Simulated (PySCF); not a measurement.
**PBE0/STO-3G run of GeO (SMILES [O]=[Ge])**

Aim: the vertical ionisation energy of GeO at PBE0/STO-3G, from 2 runs. The job is set up through a Python script.

The results are computed with PySCF 2.14.0.

14 further runs of the same task are left out: 6 that didn't finish, 8 set aside as unsound or not needed.

### Step 1. The molecule

GeO: 2 atoms, total charge 0, spin state singlet. SMILES: `[O]=[Ge]`. Geometry: relaxed at PBE0-D4/def2-TZVP.

Bond lengths: O1–Ge2 1.623 Å.

### Step 2. The energy at PBE0/STO-3G

The input, calc.py:

```python
from pyscf import gto, dft

mol = gto.Mole()
mol.atom = '''
O    0.000000   0.000000  -0.023040
Ge   0.000000   0.000000   1.599530
'''
mol.spin = 0
mol.charge = 0
mol.basis = 'sto-3g'
mol.verbose = 3
mol.max_memory = 1860
mol.build()

calc0 = dft.RKS(mol)
calc0.xc = 'pbe0'
calc0.conv_tol = 1e-10
calc0.grids.level = 5
calc0.kernel()
if not calc0.converged:
    calc0 = calc0.newton().run(calc0.mo_coeff, calc0.mo_occ)

energy = calc0.e_tot
print('Final energy', energy)
```

The run is started by

```
$ OMP_NUM_THREADS=1 python calc.py
```

What it wrote:

```text
converged SCF energy = -2126.92449972457
Final energy -2126.924499724567
```

Run time: 2.5 s. Hardware: 1 thread of Arm Neoverse V1, shared host; peak memory 0.19 GiB.

### Step 3. The doublet cation, same level

The input, job.py:

```python
from pyscf import gto, dft

mol = gto.M(
    atom='''
O      0.000000     0.000000    -0.043539
Ge     0.000000     0.000000     3.022674
''',
    basis='sto-3g',
    spin=1,
    verbose=4,
    max_memory=1860,
    unit='bohr',
    charge=1,
)

mf = dft.UKS(mol, xc='pbe0')
mf.conv_tol = 1e-10
mf.grids.level = 5
mf.kernel()
if not mf.converged:
    mf = mf.newton().run(mf.mo_coeff, mf.mo_occ)

e_tot = mf.e_tot
print('E = %.10f Eh' % e_tot)
```

The run is started by

```
$ OMP_NUM_THREADS=1 python job.py
```

What it wrote:

```text
PySCF version 2.14.0

[INPUT] num. atoms = 2
[INPUT] num. electrons = 39
[INPUT] charge = 1
[INPUT] spin (= nelec alpha-beta = 2S) = 1
[INPUT] symmetry False subgroup None
[INPUT] Mole.unit = bohr
[INPUT] Symbol           X                Y                Z      unit          X                Y                Z       unit  Magmom
[INPUT]  1 O      0.000000000000   0.000000000000  -0.023039846586 AA    0.000000000000   0.000000000000  -0.043539000000 Bohr   0.0
[INPUT]  2 Ge     0.000000000000   0.000000000000   1.599530196840 AA    0.000000000000   0.000000000000   3.022674000000 Bohr   0.0

nuclear repulsion = 83.4906120351065
number of shells = 11
number of NR pGTOs = 69
number of NR cGTOs = 23
basis = sto-3g
ecp = {}

******** <class 'pyscf.dft.uks.UKS'> ********
method = UKS
initial guess = minao
damping factor = 0
level_shift factor = 0
DIIS = <class 'pyscf.scf.diis.CDIIS'>
diis_start_cycle = 1
diis_space = 8
diis_damp = 0
SCF conv_tol = 1e-10
SCF conv_tol_grad = None
SCF max_cycles = 50
direct_scf = True
direct_scf_tol = 1e-13
number electrons alpha = 20  beta = 19
XC library pyscf.dft.libxc version 7.0.0
    S. Lehtola, C. Steigemann, M. J.T. Oliveira, and M. A.L. Marques.,  SoftwareX 7, 1–5 (2018)
XC functionals = pbe0
radial grids:
    Treutler-Ahlrichs [JCP 102, 346 (1995); DOI:10.1063/1.469408] (M4) radial grids

[... 61 lines left out ...]
converged SCF energy = -2126.63290156012  <S^2> = 0.75901694  2S+1 = 2.0089967
E = -2126.6329015601 Eh
```

Wall time 3.9 s (1 thread of Arm Neoverse V1, shared host); peak memory 0.19 GiB.

### Step 4. What came out

At PBE0/STO-3G:

| quantity | value |
| --- | --- |
| singlet GeO: total energy | -2126.92450 Eh |
| singlet GeO: dipole moment | 0.78 D |
| singlet GeO: HOMO energy | -3.83 eV |
| singlet GeO: LUMO energy | 2.11 eV |
| singlet GeO: HOMO–LUMO gap | 5.93 eV |
| doublet cation: total energy | -2126.63290 Eh |
| doublet cation: HOMO energy (highest over α and β) | -15.27 eV |
| doublet cation: LUMO energy (lowest over α and β) | -11.53 eV |
| doublet cation: ⟨S²⟩ | 0.759 |
| vertical ionisation energy (to the doublet cation) | 7.935 eV |

What this shows: Removing an electron at fixed nuclei costs 7.93 eV (766 kJ/mol). −ε(HOMO) before ionisation, 3.83 eV, is 4.11 eV below this ionisation energy. In a minimal basis such a difference can be off by several eV, whatever the method.
